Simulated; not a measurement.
The system is Cu3O2.

```
Cu O
1.0
    -2.02298    2.02298    3.67362
     2.02298   -2.02298    3.67362
     2.02298    2.02298   -3.67362
Cu O
3 2
Cartesian
  0.0000 0.0000 0.0000
  0.0000 2.0230 1.8368
  2.0230 0.0000 1.8368
  0.0000 2.0230 0.0000
  2.0230 0.0000 0.0000
```

The cell comes from a database or a generator and needn't be the stable form of this composition.

- Program: an electronic-structure code
- Task: relaxation of cell and atoms
- Functional: PBEsol
- Potentials or basis: built-in PAW
- Cutoff: 420 eV (not typed: the program's choice for these potentials)
- k mesh: 9 × 9 × 9
- Occupations: fermi-dirac, width 0.05 eV
- Spin: no spin polarisation

At the start: volume 12.03 Å³/atom.

How do energy, volume and symmetry change on relaxing?

It ends after 7 steps and the volume is 11.44 Å³/atom (-4.9 %); space group I4/mmm (No. 139, to 0.05 Å).

Step by step:
```csv
step,energy change (eV),largest force (eV/Å),volume (Å³)
1,0.0000,0.0000,60.14
2,-0.0435,0.0000,58.77
3,-0.0635,0.0000,57.17
4,-0.0632,0.0000,57.31
5,-0.0557,0.0000,57.31
6,-0.0561,0.0000,57.21
7,-0.0557,0.0000,57.21
```

Final structure:
```
Cu O
1.0
    -1.98478    1.98478    3.63071
     1.98478   -1.98478    3.63071
     1.98478    1.98478   -3.63071
Cu O
3 2
Direct
  0.00000 0.00000 0.00000
  0.75000 0.25000 0.50000
  0.25000 0.75000 0.50000
  0.50000 0.00000 0.50000
  0.00000 0.50000 0.50000
```

Caveat: the plane-wave basis is chosen anew once the cell has moved, so the energies of steps on either side of that aren't comparable; the pressure holds a Pulay correction of +0.5 GPa for the finite cutoff; an odd number of electrons without spin polarisation forces a metal; a magnetic or distorted state may lie lower; the run has no spin polarisation; the PAW data sets come from PBE, with cores solved anew for the run's functional, which leaves a small shift of forces and pressure.

Cost: a run of the PBEsol cell relaxation behind this (5 atoms in its input) took 47 s on one thread of Intel Xeon at 2.3 GHz, with a peak memory of 0.48 GiB. Command: `dft run input.yaml --threads 1 --pin off --max-ram 3584MiB --backend cpu --events-out ev --progress --plain --runs-dir out`. The host was shared with other jobs. The program was a development build.
